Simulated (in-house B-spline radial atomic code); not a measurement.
# Es⁶⁷⁺: excited configurations

How much energy does it take to promote electrons of Es⁶⁷⁺ to other shells? Each configuration is solved by itself and compared with the reference.

Program: in-house B-spline radial atomic code version 1. Level of theory: Dirac-Hartree-Fock, average of configuration, Fermi nucleus, basis-set limit. These are calculated values, not measurements, unless marked.

## 1. Starting point

```
element       : einsteinium (Z = 99)
charge        : +67
electrons     : 32
configuration : [Ar] 3d10 4s2 4p2
Hamiltonian   : Dirac-Coulomb
nucleus       : Fermi, rms radius 5.850 fm
```

The outer shells:

[Ar] 3d10 4s2 4p2
```
[Ar] core
3d [↑↓][↑↓][↑↓][↑↓][↑↓]
4s [↑↓]
4p [↑ ][↑ ][  ]
```

The boxes draw the filling by Hund's rule, which heavy ions in jj coupling don't follow; these runs average over all states of the configuration.

Input settings:

```ini
Z = 99
electrons = 32.0
configuration = [Ar] 3d10 4s2 4p2
hamiltonian = dirac
method = hf
spin_polarised = False
nucleus = fermi
rms_radius = 5.850476623640732
mass_number = 252
atomic_mass = 252.082979173
speed_of_light = 137.035999084
```

From the earlier run of the reference: total energy -29911.013225 hartree. Levels, eight at most:

| orbital | occupation | energy (eV) | <r> (bohr) |
| --- | --- | --- | --- |
| 3s1/2 | 2 | -11160.9 | 0.1291 |
| 3p1/2 | 2 | -10759.3 | 0.1207 |
| 3p3/2 | 4 | -9382.31 | 0.1391 |
| 3d3/2 | 4 | -8789.82 | 0.1193 |
| 3d5/2 | 6 | -8521.06 | 0.1247 |
| 4s1/2 | 2 | -5443.71 | 0.2569 |
| 4p1/2 | 0.666667 | -5275.01 | 0.2513 |
| 4p3/2 | 1.33333 | -4799.29 | 0.2772 |

## 2. Run with [Ar] 3d10 4s1 4p2 4f1

Settings: those of step 1 with these lines changed.

```diff
@@ -2,3 +2,3 @@
 electrons = 32.0
-configuration = [Ar] 3d10 4s2 4p2
+configuration = [Ar] 3d10 4s1 4p2 4f1
 hamiltonian = dirac
```

The program writes no log. Results of the run, from its result record (rounded, main fields):

```text
{
  "status": "converged",
  "iterations": 8,
  "energy [hartree]": {"total": -29864.1224675, "kinetic": 39055.6089263, "nuclear": -73142.1682307, "coulomb": 4579.16860639, "exact_exchange": -356.731769526},
  "breit [hartree]": {"gaunt": 51.15511, "retardation": -5.11954, "frequency_dependence": -1.399925},
  "qed [hartree]": {"self_energy": 46.63695, "uehling": -13.13673, "wichmann_kroll": 0.7556322},
  "recoil [hartree]": 0.03822172,
  "total_with_corrections [hartree]": -29785.1927512,
  "orbitals [hartree, bohr; first row names the columns]": [
    ["name", "occ", "eps", "<r>"],
    ["1s1/2", 2.0, -5287.5552, 0.012199],
    ["2s1/2", 2.0, -1151.2486, 0.050192],
    ["2p1/2", 2.0, -1118.2347, 0.040216],
    ["2p3/2", 4.0, -913.13418, 0.051339],
    ["3s1/2", 2.0, -409.84632, 0.1292],
    ["3p1/2", 2.0, -395.22882, 0.1207],
    ["3p3/2", 4.0, -344.60487, 0.1391],
    ["3d3/2", 4.0, -322.89251, 0.11929],
    ["3d5/2", 6.0, -313.00294, 0.12465],
    ["4s1/2", 1.0, -200.05775, 0.25691],
    ["4p1/2", 0.66667, -193.48223, 0.2514],
    ["4p3/2", 1.3333, -176.02841, 0.27753],
    ["4f5/2", 0.42857, -153.78304, 0.24013],
    ["4f7/2", 0.57143, -152.6996, 0.24312]
  ],
  "sum_r [bohr^k]": {"-1": 739.0774, "1": 3.72821, "2": 0.665231},
  "energy_minus_base [hartree]": 46.8907577,
  "energy_minus_base_with_corrections [hartree]": 46.5146305
}
```

Wall time 0.57 s (1 thread, shared host).

energy_minus_base is the energy less that of the reference run.

## 3. Run with [Ar] 3d9 4s2 4p2 7p1

Settings: those of step 2 with these lines changed.

```diff
@@ -2,3 +2,3 @@
 electrons = 32.0
-configuration = [Ar] 3d10 4s1 4p2 4f1
+configuration = [Ar] 3d9 4s2 4p2 7p1
 hamiltonian = dirac
```

Main fields:

```text
{
  "status": "converged",
  "iterations": 8,
  "energy [hartree]": {"total": -29647.6387231, "kinetic": 38907.0765224, "nuclear": -72606.4818129, "coulomb": 4400.14637375, "exact_exchange": -348.379806304},
  "breit [hartree]": {"gaunt": 50.93346, "retardation": -5.082982, "frequency_dependence": -1.397508},
  "qed [hartree]": {"self_energy": 46.91961, "uehling": -13.21883, "wichmann_kroll": 0.7600644},
  "recoil [hartree]": 0.03845628,
  "total_with_corrections [hartree]": -29568.6864633,
  "orbitals [hartree, bohr; first row names the columns]": [
    ["name", "occ", "eps", "<r>"],
    ["1s1/2", 2.0, -5293.9854, 0.0122],
    ["2s1/2", 2.0, -1158.1076, 0.050174],
    ["2p1/2", 2.0, -1124.9866, 0.040207],
    ["2p3/2", 4.0, -919.87341, 0.051314],
    ["3s1/2", 2.0, -415.22782, 0.1287],
    ["3p1/2", 2.0, -400.59559, 0.12029],
    ["3p3/2", 4.0, -349.58753, 0.13855],
    ["3d3/2", 3.6, -328.52525, 0.11867],
    ["3d5/2", 5.4, -318.53597, 0.12397],
    ["4s1/2", 2.0, -202.96301, 0.25531],
    ["4p1/2", 0.66667, -196.84772, 0.24947],
    ["4p3/2", 1.3333, -179.06815, 0.27514],
    ["7p1/2", 0.33333, -55.337311, 0.90757],
    ["7p3/2", 0.66667, -52.61446, 0.95537]
  ],
  "sum_r [bohr^k]": {"-1": 733.6682, "1": 4.542473, "2": 1.637011},
  "energy_minus_base [hartree]": 263.374502,
  "energy_minus_base_with_corrections [hartree]": 263.020918
}
```

It took 0.55 s on 1 thread, shared host.

Radial density 4πr²n(r) and radial functions P(r) = rR(r):

| r (bohr) | 4πr²n | 3d5/2 | 4p3/2 | 7p3/2 |
| --- | --- | --- | --- | --- |
| 0.00130 | 46.88 | 0.0002 | 0.0157 | 0.0063 |
| 0.00196 | 72.92 | 0.0006 | 0.0326 | 0.0132 |
| 0.00297 | 106.3 | 0.0019 | 0.0671 | 0.0271 |
| 0.00449 | 139.8 | 0.0059 | 0.1341 | 0.0542 |
| 0.00678 | 159.3 | 0.0182 | 0.2567 | 0.1036 |
| 0.0103 | 153.2 | 0.0551 | 0.4643 | 0.1867 |
| 0.0155 | 137.5 | 0.1540 | 0.7472 | 0.2986 |
| 0.0234 | 154.7 | 0.4003 | 1.0112 | 0.3975 |
| 0.0354 | 189.1 | 0.9280 | 0.9568 | 0.3567 |
| 0.0536 | 158.4 | 1.8076 | 0.1838 | 0.0183 |
| 0.0810 | 143.5 | 2.7210 | -1.0862 | -0.4633 |
| 0.122 | 154.1 | 2.8348 | -1.2570 | -0.3205 |
| 0.185 | 63.33 | 1.7151 | 0.8198 | 0.5798 |
| 0.280 | 24.54 | 0.4632 | 2.2806 | -0.0061 |
| 0.423 | 3.377 | 0.0377 | 1.0474 | -0.5979 |
| 0.640 | 0.8619 | 0.0005 | 0.0969 | 0.9644 |
| 0.968 | 1.708 | 0.0000 | 0.0002 | -1.2553 |
| 1.46 | 0.2000 | 0.0000 | -0.0003 | -0.4855 |
| 2.21 | 3.001e-05 | 0.0000 | 0.0000 | -0.0063 |
| 3.34 | 2.135e-10 | 0.0000 | 0.0000 | 0.0000 |

Clear maxima of the radial density (full grid of the record): 0.0083, 0.035, 0.100, 0.64, 0.97 bohr.

X-ray form factor of the spherical density:

| sinθ/λ (1/Å) | f (electrons) |
| --- | --- |
| 0 | 32.000 |
| 0.1 | 31.881 |
| 0.2 | 31.550 |
| 0.3 | 31.067 |
| 0.4 | 30.506 |
| 0.6 | 29.361 |
| 0.8 | 28.221 |
| 1 | 26.917 |
| 1.4 | 23.796 |
| 1.8 | 20.728 |
| 2.5 | 16.036 |
| 4 | 9.506 |
| 6 | 5.743 |

## 4. [Ar] 3d10 4s1 4p2 6f1

Settings: those of step 3 with these lines changed.

```diff
@@ -2,3 +2,3 @@
 electrons = 32.0
-configuration = [Ar] 3d9 4s2 4p2 7p1
+configuration = [Ar] 3d10 4s1 4p2 6f1
 hamiltonian = dirac
```

Main fields:

```text
{
  "status": "converged",
  "iterations": 8,
  "energy [hartree]": {"total": -29777.8042892, "kinetic": 38970.2137133, "nuclear": -72896.8921121, "coulomb": 4504.1582464, "exact_exchange": -355.284136752},
  "breit [hartree]": {"gaunt": 51.10442, "retardation": -5.106494, "frequency_dependence": -1.400534},
  "qed [hartree]": {"self_energy": 46.64261, "uehling": -13.13792, "wichmann_kroll": 0.7557002},
  "recoil [hartree]": 0.03828582,
  "total_with_corrections [hartree]": -29698.9082161,
  "orbitals [hartree, bohr; first row names the columns]": [
    ["name", "occ", "eps", "<r>"],
    ["1s1/2", 2.0, -5290.0523, 0.012199],
    ["2s1/2", 2.0, -1153.7834, 0.050192],
    ["2p1/2", 2.0, -1120.7612, 0.040216],
    ["2p3/2", 4.0, -915.6693, 0.051339],
    ["3s1/2", 2.0, -412.26925, 0.12913],
    ["3p1/2", 2.0, -397.66715, 0.12063],
    ["3p3/2", 4.0, -346.97193, 0.13897],
    ["3d3/2", 4.0, -325.31436, 0.11917],
    ["3d5/2", 6.0, -315.4102, 0.12451],
    ["4s1/2", 1.0, -201.77594, 0.25615],
    ["4p1/2", 0.66667, -195.22076, 0.25059],
    ["4p3/2", 1.3333, -177.62334, 0.27651],
    ["6f5/2", 0.42857, -67.016289, 0.67105],
    ["6f7/2", 0.57143, -66.682809, 0.67518]
  ],
  "sum_r [bohr^k]": {"-1": 736.5999, "1": 4.15504, "2": 1.112473},
  "energy_minus_base [hartree]": 133.208936,
  "energy_minus_base_with_corrections [hartree]": 132.799166
}
```

Run time: 0.63 s. Hardware: 1 thread, shared host.

## 5. Run with [Ar] 3d10 4s1 4p2 8s1

Settings: those of step 4 with these lines changed.

```diff
@@ -2,3 +2,3 @@
 electrons = 32.0
-configuration = [Ar] 3d10 4s1 4p2 6f1
+configuration = [Ar] 3d10 4s1 4p2 8s1
 hamiltonian = dirac
```

Main fields:

```text
{
  "status": "converged",
  "iterations": 11,
  "energy [hartree]": {"total": -29753.1056397, "kinetic": 38951.7060604, "nuclear": -72828.6019902, "coulomb": 4478.89048604, "exact_exchange": -355.10019591},
  "breit [hartree]": {"gaunt": 51.11396, "retardation": -5.10582, "frequency_dependence": -1.400367},
  "qed [hartree]": {"self_energy": 46.66819, "uehling": -13.14526, "wichmann_kroll": 0.7560928},
  "recoil [hartree]": 0.03826187,
  "total_with_corrections [hartree]": -29674.1805776,
  "orbitals [hartree, bohr; first row names the columns]": [
    ["name", "occ", "eps", "<r>"],
    ["1s1/2", 2.0, -5290.8298, 0.012199],
    ["2s1/2", 2.0, -1154.6229, 0.050192],
    ["2p1/2", 2.0, -1121.5834, 0.040217],
    ["2p3/2", 4.0, -916.5033, 0.05134],
    ["3s1/2", 2.0, -413.09603, 0.12911],
    ["3p1/2", 2.0, -398.49114, 0.12061],
    ["3p3/2", 4.0, -347.78209, 0.13895],
    ["3d3/2", 4.0, -326.13709, 0.11915],
    ["3d5/2", 6.0, -316.23033, 0.12449],
    ["4s1/2", 1.0, -202.24233, 0.25654],
    ["4p1/2", 0.66667, -195.93513, 0.25046],
    ["4p3/2", 1.3333, -178.31492, 0.27635],
    ["8s1/2", 1.0, -42.378064, 1.2101]
  ],
  "sum_r [bohr^k]": {"-1": 735.9102, "1": 4.691457, "2": 2.231202},
  "energy_minus_base [hartree]": 157.907586,
  "energy_minus_base_with_corrections [hartree]": 157.526804
}
```

Wall time 0.63 s (1 thread, shared host).

## 6. Configuration [Ar] 3d9 4s2 4p2 7d1

Settings: those of step 5 with these lines changed.

```diff
@@ -2,3 +2,3 @@
 electrons = 32.0
-configuration = [Ar] 3d10 4s1 4p2 8s1
+configuration = [Ar] 3d9 4s2 4p2 7d1
 hamiltonian = dirac
```

Main fields:

```text
{
  "status": "converged",
  "iterations": 8,
  "energy [hartree]": {"total": -29644.8720389, "kinetic": 38900.7345505, "nuclear": -72597.0178271, "coulomb": 4399.75846498, "exact_exchange": -348.347227382},
  "breit [hartree]": {"gaunt": 50.91088, "retardation": -5.080175, "frequency_dependence": -1.395434},
  "qed [hartree]": {"self_energy": 46.91345, "uehling": -13.21795, "wichmann_kroll": 0.7599993},
  "recoil [hartree]": 0.03845467,
  "total_with_corrections [hartree]": -29565.9428137,
  "orbitals [hartree, bohr; first row names the columns]": [
    ["name", "occ", "eps", "<r>"],
    ["1s1/2", 2.0, -5294.0512, 0.0122],
    ["2s1/2", 2.0, -1158.1177, 0.050173],
    ["2p1/2", 2.0, -1125.0026, 0.040207],
    ["2p3/2", 4.0, -919.88126, 0.051313],
    ["3s1/2", 2.0, -415.23388, 0.1287],
    ["3p1/2", 2.0, -400.599, 0.12029],
    ["3p3/2", 4.0, -349.59306, 0.13855],
    ["3d3/2", 3.6, -328.53145, 0.11867],
    ["3d5/2", 5.4, -318.54259, 0.12397],
    ["4s1/2", 2.0, -202.97359, 0.25532],
    ["4p1/2", 0.66667, -196.85673, 0.2495],
    ["4p3/2", 1.3333, -179.07826, 0.27518],
    ["7d3/2", 0.4, -51.104002, 0.95409],
    ["7d5/2", 0.6, -50.523022, 0.96566]
  ],
  "sum_r [bohr^k]": {"-1": 733.5726, "1": 4.564212, "2": 1.687732},
  "energy_minus_base [hartree]": 266.141186,
  "energy_minus_base_with_corrections [hartree]": 265.764568
}
```

Wall time 0.56 s (1 thread, shared host).

## 7. The excitation energies

| net move | configuration | energy above the reference (eV) | with Breit, QED, recoil (eV) | largest <r> (bohr) |
| --- | --- | --- | --- | --- |
| 4s → 4f | [Ar] 3d10 4s1 4p2 4f1 | 1275.96 | 1265.73 | 0.278 |
| 4s → 6f | [Ar] 3d10 4s1 4p2 6f1 | 3624.80 | 3613.65 | 0.675 |
| 4s → 8s | [Ar] 3d10 4s1 4p2 8s1 | 4296.88 | 4286.52 | 1.21 |
| 3d → 7p | [Ar] 3d9 4s2 4p2 7p1 | 7166.79 | 7157.16 | 0.955 |
| 3d → 7d | [Ar] 3d9 4s2 4p2 7d1 | 7242.07 | 7231.82 | 0.966 |

Quantum defects of the promoted electron, δ = n − ζ/√(−2ε) with ζ = 68 and ε its orbital energy in hartree:

| promotion | δ |
| --- | --- |
| 4s → 6f | 0.118 |
| 4s → 8s | 0.614 |
| 3d → 7p | 0.428 |
| 3d → 7d | 0.251 |

**Reading.** The energies run from 1275.96 eV (4s → 4f) to 7242.07 eV (3d → 7d). Koopmans' estimate of the ionisation threshold is 4799.29 eV; 2 configurations exceed it by over 2 % and could autoionise. Of those tabulated, the defect is largest for 8s (0.61) and least for 6f (0.12); at this charge much of the defect is relativistic. Two partly filled shells share a symmetry and can mix in the average, which may lower the energy, for: 4s → 8s; 3d → 7p; 3d → 7d. These are averages over configurations, without correlation, not spectroscopic levels.
